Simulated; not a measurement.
**Os: which structure is lowest**

2 trial structures of Os are relaxed, then compared.

Computed with an electronic-structure code (DFT PBEsol, scalar-relativistic, plane waves, PAW, unless a step's input says otherwise).

## Step 1: Starting point

It takes space group P6_3/mmc (No. 194, hexagonal). The conventional cell has a = 2.746 Å, b = 2.746 Å, c = 4.326 Å, α = 90.00°, β = 90.00°, γ = 120.00°. Os (site symmetry -6m2) has 12 Os at 2.68 to 2.75 Å as nearest neighbours.

As a file:

```cif
data_structure
_symmetry_space_group_name_H-M 'P 1'
_symmetry_Int_Tables_number 1
_cell_length_a 2.7461
_cell_length_b 2.7461
_cell_length_c 4.3263
_cell_angle_alpha 90.000
_cell_angle_beta 90.000
_cell_angle_gamma 120.000
_cell_volume 28.25
loop_
_atom_site_label
_atom_site_type_symbol
_atom_site_fract_x
_atom_site_fract_y
_atom_site_fract_z
_atom_site_occupancy
Os1 Os 0.33333 0.66667 0.25000 1
Os2 Os 0.66667 0.33333 0.75000 1
```

This is candidate A: structure listed in a database for this formula (P6_3/mmc, No. 194).

## Step 2: Probe: one point at the start (candidate A)

Input file input.yaml:

```yaml
crystal:
  lattice:
    - [2.7461342319, 0.0, 0.0]
    - [-1.373067116, 2.3782220071, 0.0]
    - [0.0, 0.0, 4.32631422]
  atoms:
    - { symbol: Os, position: [0.33333333, 0.66666667, 0.25] }
    - { symbol: Os, position: [0.66666667, 0.33333333, 0.75] }
basis:
  ecutwfc: 420
kpoints:
  mp_grid: { grid: [9, 9, 4] }
hamiltonian:
  xc: pbesol
scf:
  occupations: { method: gaussian, width: 0.1 }
  lower_state_search: "off"
output:
  forces: true
  stress: true
  eigenvalues: true
```

The log of the run, cut to the lines that bear on the results:

```text
Warning: RAYON_NUM_THREADS=1 ignored (pool sized by the plan → 1); use --threads N
[...]
Pseudopotentials: kind: paw
Pseudopotential: Os, paw, valence charge 16, recommended cutoff 420 eV (normal), Os.paw
Functional definition: PBEsol
[...]
Crystal: 2 atoms, lattice volume = 28.255 Å³
Basis set: ecut = 420 eV, 561 PW (Γ), exchange–correlation on 40×40×60 points (8 copies of the dense FFT grid, shifted against one another)
Bands: 20, of which v1, the nominal top of the filled ones, is band 16 counted from 1 (15 counted from 0)
Symmetry: 24 space group operations
Space group: P63/mmc (ITA 194), of the structure as read, at distance tolerance 3.0e-5 Å
k-points: 36 of 324
[...]
SCF converged after 6 iterations
Free energy (F): -22502.130120 eV
[...]
E sigma→0 (E₀):  -22502.128983 eV
Entropy (-TS):   -0.002276 eV (-1.138 meV/atom)
Fermi energy:    25.663072 eV
[...]
--- Forces (eV/Å), atoms counted from 1 ---
  atom   1  Os    -0.00000000     0.00000000    -0.00000000
  atom   2  Os     0.00000000    -0.00000000     0.00000000
[...]
--- Stress (GPa, compression-positive) ---
       -7.331079       0.000000       0.000000
        0.000000      -7.331079      -0.000000
        0.000000      -0.000000      -6.306132
  P = ⅓ Tr σ = -6.9894 GPa (-69.894 kbar)
--- Band table (eV; the first three rows and the last of 36) ---
  k-point 0: bands = ["-61.0752", "-60.9625", "-21.0480", "-20.1428", "-20.1428", "-19.9671", "-19.9671", "-19.9065", "14.6345", "17.8026", "22.4983", "22.4983", "22.7918", "23.3390", "23.3390", "23.9577", "23.9577", "25.5599", "27.1967", "27.1967"]
[...]
```

Run time: 0.88 s. Hardware: 1 thread of an x86-64 CPU, shared host; peak memory 0.34 GiB.

From the probe: pressure -7.0 GPa, largest force 0.00 eV/Å, gap on this mesh none (metal). With stress or forces this large, a rough relaxation on a coarse mesh goes ahead of the careful one.

## Step 3: A loose first relaxation (candidate A)

Changes to input.yaml since step 2:

```diff
@@ -21 +21,6 @@
   eigenvalues: true
+relax:
+  adjacent_minimum: "off"
+  f_tol: 0.04
+  max_steps: 70
+  cell: { stress_tol: 0.4 }
```

The log of the run:

```text
Warning: RAYON_NUM_THREADS=1 ignored (pool sized by the plan → 1); use --threads N
Engine: dft, x86_64-unknown-linux-gnu
Pseudopotentials: kind: paw
Pseudopotential: Os, paw, valence charge 16, recommended cutoff 420 eV (normal), Os.paw
Functional definition: PBEsol
  exchange = pbesol_x
  correlation = pbesol_c
Crystal: 2 atoms, lattice volume = 28.255 Å³
Basis set: ecut = 420 eV, 561 PW (Γ), exchange–correlation on 40×40×60 points (8 copies of the dense FFT grid, shifted against one another)
Bands: 20, of which v1, the nominal top of the filled ones, is band 16 counted from 1 (15 counted from 0)
Symmetry: 24 space group operations
Space group: P63/mmc (ITA 194), of the structure as read, at distance tolerance 3.0e-5 Å
k-points: 36 of 324
Non-local potential: Os, projectors of the file, l = 0: 3, l = 1: 2, l = 2: 2, l = 3: 1
PAW form: soft (Blöchl's): semilocal exchange-correlation on the pseudo side does not see the compensation charge
PAW frozen core: Os, regenerated for the run's functional, and the local potential with it (the file was generated under x = pbe(κ = 0.804, μ = 0.2195149727645171), c = pbe(β = 0.06672455060314922))
PAW one-centre angular grid: Os, 590 points (default); XC on 64 Gauss nodes
Initial density: superposition of atomic densities (neutral atoms: chi_scale 0, normalization atom), corrected by the library's trained network
Initial wavefunctions: pseudopotential atomic-orbital guess
Functional: x = pbesol(κ = 0.804, μ = 0.12345679012345678), c = pbesol(β = 0.046)
SCF iter   1: F=—  HF=-22502.132729 eV  |F-HF|=—  |Δ(HF+E_count)|=         —  Δρ=1.15e-2  dr2=1.96e-2  ethr=1.77e-3  ⟨swp⟩=4.6  Hψ=2792  notcnv=0
preconditioner: auto → none  [metal: Δε(μ)=0.211 eV  Ē_g=6.814 eV  σ=0.100 eV  W_gap=0.50  n_scr=8 (ndim 8)  ℏωp=27.9 eV  f_vac=0.000  D(μ)=0.44/eV (n_scr^D=2)  sad-step TF]
SCF iter   2: F=—  HF=-22502.130875 eV  |F-HF|=—  |Δ(HF+E_count)|=   1.85e-3  Δρ=6.48e-3  dr2=6.05e-3  ethr=6.13e-5  ⟨swp⟩=1.0  Hψ=1009  notcnv=0
SCF iter   3: F=—  HF=-22502.130101 eV  |F-HF|=—  |Δ(HF+E_count)|=   7.74e-4  Δρ=3.29e-4  dr2=1.86e-5  ethr=1.89e-5  ⟨swp⟩=2.0  Hψ=985  notcnv=0
SCF iter   4: F=—  HF=-22502.130121 eV  |F-HF|=—  |Δ(HF+E_count)|=   1.95e-5  Δρ=5.03e-5  dr2=6.52e-7  ethr=5.82e-8  ⟨swp⟩=2.1  Hψ=1026  notcnv=0
iter 5 did not close the SCF: its close was put off for the readings that it lacked (scf_convergence_deferred on its scf_iter line)
SCF iter   5: F=-22502.130120 eV  HF=-22502.130120 eV  |F-HF|=3.77e-9  |Δ(HF+E_count)|=   1.98e-7  Δρ=6.81e-6  dr2=9.13e-9  ethr=2.04e-9  ⟨swp⟩=2.0  Hψ=1004  notcnv=0
SCF iter   6: F=-22502.130120 eV  HF=-22502.130120 eV  |F-HF|=1.16e-10  |Δ(HF+E_count)|=   1.16e-9  Δρ=1.24e-6  dr2=2.42e-10  ethr=2.85e-11  ⟨swp⟩=2.6  Hψ=2249  notcnv=0
SCF 1 converged in 6 iterations: F = -22502.130120 eV  dr2 = 2.42e-10
relax step   1: F+E_penalty+E_count = -22502.13012041 eV  Δ(F+E_penalty+E_count) = +0.000e0 eV  max|allowed force component| = 1.712e-16 eV/Å  Δτ_max = 0.0000 Å  P = -6.989 GPa  Ω = 28.255 Å³  (6 SCF iters, dr2 threshold 1.00e-7 eV, accepted)
Crystal: 2 atoms, lattice volume = 26.755 Å³
Basis set: ecut = 420 eV, 537 PW (Γ), exchange–correlation on 40×40×60 points (8 copies of the dense FFT grid, shifted against one another)
Initial density: handed on by an earlier stage of this run
Initial wavefunctions: those handed on with the density
iter 1 solved again at ethr=1.94e-6 eV; its pass at ethr=3.10e-3 eV (dr2=6.21e-4 eV) is discarded
SCF iter   1: F=—  HF=-22502.084368 eV  |F-HF|=—  |Δ(HF+E_count)|=         —  Δρ=2.49e-3  dr2=6.20e-4  ethr=1.94e-6  ⟨swp⟩=1.9  Hψ=4275  notcnv=0
preconditioner: auto → none  [insulator: Δε(μ)=0.210 eV  Ē_g=7.284 eV  σ=0.100 eV  W_gap=0.51  n_scr=8 (ndim 8)  ℏωp=28.7 eV  f_vac=0.000  D(μ)=0.47/eV (n_scr^D=2)  ε∞_Penn≈16.5]
SCF iter   2: F=—  HF=-22502.084600 eV  |F-HF|=—  |Δ(HF+E_count)|=   2.32e-4  Δρ=1.16e-3  dr2=1.15e-4  ethr=1.94e-6  ⟨swp⟩=1.0  Hψ=720  notcnv=0
SCF iter   3: F=—  HF=-22502.084714 eV  |F-HF|=—  |Δ(HF+E_count)|=   1.14e-4  Δρ=1.01e-4  dr2=2.08e-6  ethr=3.60e-7  ⟨swp⟩=1.0  Hψ=720  notcnv=0
iter 4 did not close the SCF: its close was put off for the readings that it lacked (scf_convergence_deferred on its scf_iter line)
SCF iter   4: F=-22502.084714 eV  HF=-22502.084714 eV  |F-HF|=1.02e-8  |Δ(HF+E_count)|=   2.75e-7  Δρ=1.62e-5  dr2=1.88e-8  ethr=6.52e-9  ⟨swp⟩=2.0  Hψ=1212  notcnv=0
iter 5 did not close the SCF: its close was put off for the readings that it lacked (scf_convergence_deferred on its scf_iter line)
SCF iter   5: F=-22502.084714 eV  HF=-22502.084714 eV  |F-HF|=5.46e-11  |Δ(HF+E_count)|=   1.36e-8  Δρ=4.10e-6  dr2=9.01e-10  ethr=5.88e-11  ⟨swp⟩=2.1  Hψ=1022  notcnv=0
SCF iter   6: F=-22502.084714 eV  HF=-22502.084714 eV  |F-HF|=3.64e-12  |Δ(HF+E_count)|=  1.31e-10  Δρ=2.65e-7  dr2=7.35e-12  ethr=2.82e-12  ⟨swp⟩=1.0  Hψ=1881  notcnv=0
SCF 2 converged in 6 iterations: F = -22502.084714 eV  dr2 = 7.35e-12
relax step   2: F+E_penalty+E_count = -22502.08471403 eV  Δ(F+E_penalty+E_count) = +4.541e-2 eV  max|allowed force component| = 1.388e-16 eV/Å  Δτ_max = 0.0000 Å  P = +17.770 GPa  Ω = 26.755 Å³  energy of the carried Pulay correction = +6.743e-4 eV  (6 SCF iters, dr2 threshold 2.00e-7 eV, rejected (line search))
Crystal: 2 atoms, lattice volume = 27.816 Å³
iter 1 solved again at ethr=1.02e-6 eV; its pass at ethr=3.10e-3 eV (dr2=3.25e-4 eV) is discarded
SCF iter   1: F=—  HF=-22502.140675 eV  |F-HF|=—  |Δ(HF+E_count)|=         —  Δρ=1.79e-3  dr2=3.43e-4  ethr=1.02e-6  ⟨swp⟩=2.8  Hψ=4251  notcnv=0
preconditioner: auto → none  [insulator: Δε(μ)=0.210 eV  Ē_g=6.926 eV  σ=0.100 eV  W_gap=0.50  n_scr=8 (ndim 8)  ℏωp=28.2 eV  f_vac=0.000  D(μ)=0.45/eV (n_scr^D=2)  ε∞_Penn≈17.5]
SCF iter   2: F=—  HF=-22502.140797 eV  |F-HF|=—  |Δ(HF+E_count)|=   1.22e-4  Δρ=8.31e-4  dr2=6.37e-5  ethr=1.02e-6  ⟨swp⟩=1.0  Hψ=720  notcnv=0
SCF iter   3: F=—  HF=-22502.140864 eV  |F-HF|=—  |Δ(HF+E_count)|=   6.74e-5  Δρ=6.09e-5  dr2=5.69e-7  ethr=1.99e-7  ⟨swp⟩=1.0  Hψ=720  notcnv=0
SCF iter   4: F=—  HF=-22502.140863 eV  |F-HF|=—  |Δ(HF+E_count)|=   1.30e-6  Δρ=1.06e-5  dr2=1.03e-8  ethr=1.78e-9  ⟨swp⟩=2.0  Hψ=1220  notcnv=0
iter 5 did not close the SCF: its close was put off for the readings that it lacked (scf_convergence_deferred on its scf_iter line)
SCF iter   5: F=-22502.140863 eV  HF=-22502.140863 eV  |F-HF|=1.82e-11  |Δ(HF+E_count)|=   2.48e-9  Δρ=2.68e-6  dr2=3.65e-10  ethr=3.23e-11  ⟨swp⟩=2.1  Hψ=1044  notcnv=0
SCF iter   6: F=-22502.140863 eV  HF=-22502.140863 eV  |F-HF|=7.28e-12  |Δ(HF+E_count)|=  5.46e-11  Δρ=2.72e-7  dr2=7.01e-12  ethr=1.14e-12  ⟨swp⟩=1.7  Hψ=2238  notcnv=0
SCF 3 converged in 6 iterations: F = -22502.140863 eV  dr2 = 7.01e-12
relax step   3: F+E_penalty+E_count = -22502.14086309 eV  Δ(F+E_penalty+E_count) = -1.074e-2 eV  max|allowed force component| = 1.156e-16 eV/Å  Δτ_max = 0.0000 Å  P = -0.511 GPa  Ω = 27.816 Å³  energy of the carried Pulay correction = +1.942e-4 eV  (6 SCF iters, accepted)
Crystal: 2 atoms, lattice volume = 27.781 Å³
iter 1 solved again at ethr=1.21e-9 eV; its pass at ethr=3.10e-3 eV (dr2=3.87e-7 eV) is discarded
SCF iter   1: F=—  HF=-22502.140920 eV  |F-HF|=—  |Δ(HF+E_count)|=         —  Δρ=6.40e-5  dr2=5.60e-7  ethr=1.21e-9  ⟨swp⟩=3.2  Hψ=4021  notcnv=0
preconditioner: auto → none  [metal: Δε(μ)=0.210 eV  Ē_g=6.938 eV  σ=0.100 eV  W_gap=0.50  n_scr=8 (ndim 8)  ℏωp=28.2 eV  f_vac=0.000  D(μ)=0.45/eV (n_scr^D=2)]
iter 2 did not close the SCF: its close was put off for the readings that it lacked (scf_convergence_deferred on its scf_iter line)
SCF iter   2: F=-22502.140937 eV  HF=-22502.140937 eV  |F-HF|=3.53e-8  |Δ(HF+E_count)|=   1.77e-5  Δρ=2.82e-5  dr2=8.17e-8  ethr=1.21e-9  ⟨swp⟩=2.4  Hψ=1017  notcnv=0
iter 3 did not close the SCF: its close was put off for the readings that it lacked (scf_convergence_deferred on its scf_iter line)
SCF iter   3: F=-22502.140937 eV  HF=-22502.140937 eV  |F-HF|=8.77e-10  |Δ(HF+E_count)|=   3.99e-8  Δρ=3.16e-6  dr2=1.03e-9  ethr=2.55e-10  ⟨swp⟩=1.7  Hψ=1019  notcnv=0
iter 4 did not close the SCF: its close was put off for the readings that it lacked (scf_convergence_deferred on its scf_iter line)
SCF iter   4: F=-22502.140937 eV  HF=-22502.140937 eV  |F-HF|=1.46e-11  |Δ(HF+E_count)|=   1.19e-9  Δρ=4.57e-7  dr2=2.45e-11  ethr=3.21e-12  ⟨swp⟩=2.4  Hψ=1131  notcnv=0
iter 5 did not close the SCF: its close was put off for the readings that it lacked (scf_convergence_deferred on its scf_iter line)
SCF iter   5: F=-22502.140937 eV  HF=-22502.140937 eV  |F-HF|=7.28e-12  |Δ(HF+E_count)|=  7.28e-12  Δρ=1.12e-7  dr2=7.81e-13  ethr=1.00e-12  ⟨swp⟩=1.0  Hψ=720  notcnv=0
SCF iter   6: F=-22502.140937 eV  HF=-22502.140937 eV  |F-HF|=3.64e-12  |Δ(HF+E_count)|=  3.64e-12  Δρ=1.06e-8  dr2=2.07e-14  ethr=1.00e-12  ⟨swp⟩=1.0  Hψ=1584  notcnv=0
SCF 4 converged in 6 iterations: F = -22502.140937 eV  dr2 = 2.07e-14
relax step   4: F+E_penalty+E_count = -22502.14093722 eV  Δ(F+E_penalty+E_count) = -7.413e-5 eV  max|allowed force component| = 9.714e-17 eV/Å  Δτ_max = 0.0000 Å  P = +0.017 GPa  Ω = 27.781 Å³  energy of the carried Pulay correction = +2.094e-4 eV  (6 SCF iters, dr2 threshold 2.00e-7 eV, accepted)
Initial wavefunctions: pseudopotential atomic-orbital guess (no wavefunctions were taken with the density)
iter 1 solved again at ethr=8.20e-9 eV; its pass at ethr=3.10e-3 eV (dr2=2.62e-6 eV) is discarded
SCF iter   1: F=—  HF=-22502.140688 eV  |F-HF|=—  |Δ(HF+E_count)|=         —  Δρ=5.09e-5  dr2=1.12e-7  ethr=8.20e-9  ⟨swp⟩=3.5  Hψ=5084  notcnv=0
SCF iter   2: F=—  HF=-22502.140706 eV  |F-HF|=—  |Δ(HF+E_count)|=   1.76e-5  Δρ=2.39e-5  dr2=2.19e-8  ethr=3.51e-10  ⟨swp⟩=2.1  Hψ=1194  notcnv=0
iter 3 did not close the SCF: its close was put off for the readings that it lacked (scf_convergence_deferred on its scf_iter line)
SCF iter   3: F=-22502.140706 eV  HF=-22502.140706 eV  |F-HF|=4.73e-11  |Δ(HF+E_count)|=   1.40e-9  Δρ=1.92e-6  dr2=2.98e-10  ethr=6.84e-11  ⟨swp⟩=2.7  Hψ=1143  notcnv=0
iter 4 did not close the SCF: its close was put off for the readings that it lacked (scf_convergence_deferred on its scf_iter line)
SCF iter   4: F=-22502.140706 eV  HF=-22502.140706 eV  |F-HF|=1.09e-11  |Δ(HF+E_count)|=  1.09e-11  Δρ=4.53e-7  dr2=1.23e-11  ethr=1.00e-12  ⟨swp⟩=2.2  Hψ=1279  notcnv=0
iter 5 did not close the SCF: its close was put off for the readings that it lacked (scf_convergence_deferred on its scf_iter line)
SCF iter   5: F=-22502.140706 eV  HF=-22502.140706 eV  |F-HF|=1.46e-11  |Δ(HF+E_count)|=  7.28e-12  Δρ=3.32e-8  dr2=1.06e-13  ethr=1.00e-12  ⟨swp⟩=1.0  Hψ=720  notcnv=0
iter 6 did not close the SCF: its close was put off for the readings that it lacked (scf_convergence_deferred on its scf_iter line)
SCF iter   6: F=-22502.140706 eV  HF=-22502.140706 eV  |F-HF|=1.82e-11  |Δ(HF+E_count)|=  7.28e-12  Δρ=4.38e-9  dr2=1.86e-15  ethr=1.00e-12  ⟨swp⟩=1.0  Hψ=720  notcnv=0
SCF iter   7: F=-22502.140706 eV  HF=-22502.140706 eV  |F-HF|=7.28e-12  |Δ(HF+E_count)|=  7.28e-12  Δρ=7.42e-10  dr2=4.98e-17  ethr=1.00e-12  ⟨swp⟩=1.0  Hψ=1584  notcnv=0
SCF 5 converged in 7 iterations: F = -22502.140706 eV  dr2 = 4.98e-17
relax step   5: F+E_penalty+E_count = -22502.14070578 eV  Δ(F+E_penalty+E_count) = +2.314e-4 eV  max|allowed force component| = 1.480e-16 eV/Å  Δτ_max = 0.0000 Å  P = +0.031 GPa  Ω = 27.781 Å³  stress off target by 3.64e-2 GPa  SCF on the basis re-selected at this cell (its energy is not comparable with the rows above)  (7 SCF iters)
basis re-selected at this cell: Δ(F+E_penalty+E_count) = +2.314e-4 eV, ΔP = +0.013 GPa vs the last step (what re-selecting the basis moved, of the pressure what is left beyond the Pulay correction that the steps carried, after the strain that the cell walked since its last selection, with what the two solves' SCF thresholds leave and, on support functions, any second-order correction that the steps lacked; it is no measure of the basis error at this ecutwfc). This SCF's stress stands 3.64e-2 GPa from its target on what of the cell is left free (relax.cell.stress_tol is 4.00e-1 GPa) and its largest allowed force component is 1.48e-16 eV/Å (relax.f_tol is 4.00e-2 eV/Å): within both
SCF converged after 7 iterations
Free energy (F): -22502.140706 eV
Harris-Foulkes:  -22502.140706 eV  (|F-HF|=7.28e-12)
Internal energy: -22502.138465 eV  (E = F + TS)
E sigma→0 (E₀):  -22502.139585 eV
Entropy (-TS):   -0.002241 eV (-1.120 meV/atom)
Fermi energy:    26.201084 eV
--- Per-component energies (eV) ---
  E_band       = -129.398130
  E_kinetic    = 1124.535381
  E_local      = -1557.214753  (includes V_loc(G=0)·N_el)
  E_nonlocal   = 2.685180
  E_hartree    = 646.441114
  E_xc         = -530.905375
  E_vxc        = -568.112139  (∫ρ·V_xc dr)
  E_paw        = -17759.910647  (= ΣΔE_a)
  E_vpaw       = -424.173868  (= ΣTr[D̂ρ^β])
  E_aug_tail   = -0.000158  (compensation charges beyond the density's cutoff)
  E_ewald      = -4428.265072
  E_core_change = 0.495866  (= ΣΔE_core)
  E_smearing   = -0.002241  (= −TS)
  E_closure    = 0.000000  (closes the sum)
  Σ components = -22502.140706   (vs F -22502.140706, Δ=0.00e0)
--- Forces (eV/Å), atoms counted from 1 ---
  atom   1  Os     0.00000000    -0.00000000     0.00000000
  atom   2  Os    -0.00000000     0.00000000    -0.00000000
  max |Σ_I F_I| component: 3.70e-17 eV/Å
--- Stress (GPa, compression-positive) ---
        0.036365       0.000000       0.000000
        0.000000       0.036365       0.000000
        0.000000       0.000000       0.019176
  P = ⅓ Tr σ = 0.0306 GPa (0.306 kbar)
--- Band table (eV; the first three rows and the last of 36) ---
  k-point 0: bands = ["-60.5708", "-60.4502", "-20.5844", "-19.6236", "-19.6236", "-19.4402", "-19.4402", "-19.3809", "15.0112", "18.1661", "22.9487", "22.9487", "23.2223", "23.8068", "23.8068", "24.4648", "24.4648", "26.0666", "27.7645", "27.7645"]
  k-point 1: bands = ["-60.5533", "-60.4679", "-20.4173", "-19.5970", "-19.5970", "-19.5671", "-19.4673", "-19.4673", "15.7734", "18.2159", "22.6669", "22.6669", "22.8137", "23.3668", "23.3668", "24.1305", "25.4309", "25.4309", "27.7670", "27.7670"]
  k-point 2: bands = ["-60.5107", "-60.5107", "-20.0016", "-20.0016", "-19.5324", "-19.5324", "-19.5324", "-19.5324", "17.4699", "17.4699", "22.4356", "22.4356", "22.7544", "22.7544", "22.7544", "22.7544", "26.9714", "26.9714", "26.9714", "26.9714"]
  k-point 35: bands = ["-60.4433", "-60.4433", "-20.3401", "-20.3401", "-20.0657", "-20.0657", "-19.5949", "-19.5949", "20.1319", "20.1319", "21.0298", "21.0298", "22.5813", "22.5813", "24.6632", "24.6632", "27.7006", "27.7006", "34.4557", "34.4557"]
--- Relaxed structure (4 steps of the walk, 3 accepted, 1 SCFs on fresh bases) ---
  F+E_penalty+E_count = -22502.14070578 eV   max|allowed force component| = 1.480e-16 eV/Å   (the final SCF, on the basis selected at the relaxed cell)
  cell:  # Å, volume = 27.7813 Å³
    - [2.7287059851959485, 2.8684378655707553e-11, -5.337917198649622e-19]
    - [-1.3643529926228157, 2.3631287026239938, 2.6689585993734196e-19]
    - [-8.409460401857446e-19, 2.462088441325675e-33, 4.308323613581656]
  atoms:
    - { symbol: Os, position: [0.33333333333333326, 0.6666666666666665, 0.24999999999999997] }
    - { symbol: Os, position: [0.6666666666666665, 0.33333333333333326, 0.7499999999999999] }
```

Run time: 4.3 s. Hardware: 1 thread of an x86-64 CPU, shared host; peak memory 0.36 GiB.

Relaxation path:

| step | energy from step 1 (eV/cell) | largest force component (eV/Å) | pressure (GPa) | volume (Å³) |
| --- | --- | --- | --- | --- |
| 1 | 0.0000 | 0.0000 | -6.99 | 28.25 |
| 2 | 0.0454 | 0.0000 | 17.77 | 26.76 |
| 3 | -0.0107 | 0.0000 | -0.51 | 27.82 |
| 4 | -0.0108 | 0.0000 | 0.02 | 27.78 |
| 5 | -0.0106 | 0.0000 | 0.03 | 27.78 |

Step 1 is the start. Step 5 repeats the geometry before it on a plane-wave basis chosen anew for that cell, so its energy need not be comparable with the rows above. The walk judges its steps with a correction for the finite basis (Pulay term) that this column leaves out, so accepted steps can climb here and lower ones be refused.

|  | before | after | change |
| --- | --- | --- | --- |
| a (Å) | 2.746 | 2.729 | -0.6 % |
| b (Å) | 2.746 | 2.729 | -0.6 % |
| c (Å) | 4.326 | 4.308 | -0.4 % |
| volume (Å³/atom) | 14.13 | 13.89 | -1.7 % |
| shortest distance (Å) | 2.682 | 2.669 | -0.5 % |
| space group (0.01 Å) | P6_3/mmc | P6_3/mmc | same |

The run keeps the 24 symmetry operations of the start, so it could not have lowered the symmetry.

## Step 4: Relaxing cell and atoms (candidate A)

Input file input.yaml:

```yaml
crystal:
  lattice:
    - [2.7287059852, 0.0, 0.0]
    - [-1.3643529926, 2.3631287026, 0.0]
    - [0.0, 0.0, 4.3083236136]
  atoms:
    - { symbol: Os, position: [0.3333333333, 0.6666666667, 0.25] }
    - { symbol: Os, position: [0.6666666667, 0.3333333333, 0.75] }
basis:
  ecutwfc: 420
kpoints:
  mp_grid: { grid: [18, 18, 10] }
hamiltonian:
  xc: pbesol
scf:
  occupations: { method: gaussian, width: 0.1 }
output:
  forces: true
  stress: true
  eigenvalues: true
relax:
  adjacent_minimum: "off"
  f_tol: 0.01
  max_steps: 80
  cell: { stress_tol: 0.05 }
```

The log of the run, cut to the lines that bear on the results:

```text
Warning: RAYON_NUM_THREADS=1 ignored (pool sized by the plan → 1); use --threads N
[...]
Pseudopotentials: kind: paw
Pseudopotential: Os, paw, valence charge 16, recommended cutoff 420 eV (normal), Os.paw
Functional definition: PBEsol
[...]
Crystal: 2 atoms, lattice volume = 27.781 Å³
Basis set: ecut = 420 eV, 537 PW (Γ), exchange–correlation on 40×40×60 points (8 copies of the dense FFT grid, shifted against one another)
[...]
--- Relaxed structure (3 steps of the walk, 2 accepted, 1 SCFs on fresh bases) ---
  F+E_penalty+E_count = -22502.11982090 eV   max|allowed force component| = 2.544e-16 eV/Å   (the final SCF, on the basis selected at the relaxed cell)
  cell:  # Å, volume = 27.7834 Å³
    - [2.7272432777127014, 0.0, 0.0]
    - [-1.3636216388563507, 2.3618619607995384, 0.0]
    - [0.0, 0.0, 4.313280284108879]
  atoms:
    - { symbol: Os, position: [0.3333333333333333, 0.6666666666666666, 0.24999999999999997] }
    - { symbol: Os, position: [0.6666666666666666, 0.3333333333333333, 0.75] }
```

Run time: 16 s. Hardware: 1 thread of an x86-64 CPU, shared host; peak memory 0.45 GiB.

The steps of the relaxation:

```
step  E - E(step 1) (eV/cell)  largest force component (eV/Å)  pressure (GPa)  volume (Å³)
   1                   0.0000                          0.0000            0.06        27.78
   2                   0.0001                          0.0000           -0.04        27.78
   3                  -0.0001                          0.0000           -0.01        27.78
   4                  -0.0001                          0.0000           -0.01        27.78
```

Step 1 is the start. Step 4 repeats the geometry before it on a plane-wave basis chosen anew for that cell, so its energy need not be comparable with the rows above.

|  | before | after | change |
| --- | --- | --- | --- |
| a (Å) | 2.729 | 2.727 | -0.1 % |
| b (Å) | 2.729 | 2.727 | -0.1 % |
| c (Å) | 4.308 | 4.313 | +0.1 % |
| volume (Å³/atom) | 13.89 | 13.89 | 0.0 % |
| shortest distance (Å) | 2.669 | 2.670 | +0.1 % |
| space group (0.01 Å) | P6_3/mmc | P6_3/mmc | same |

Forces and stress were held to the start's 24 operations: a distortion of lower symmetry was not tested.

(Part 1 of 2 ends here.)
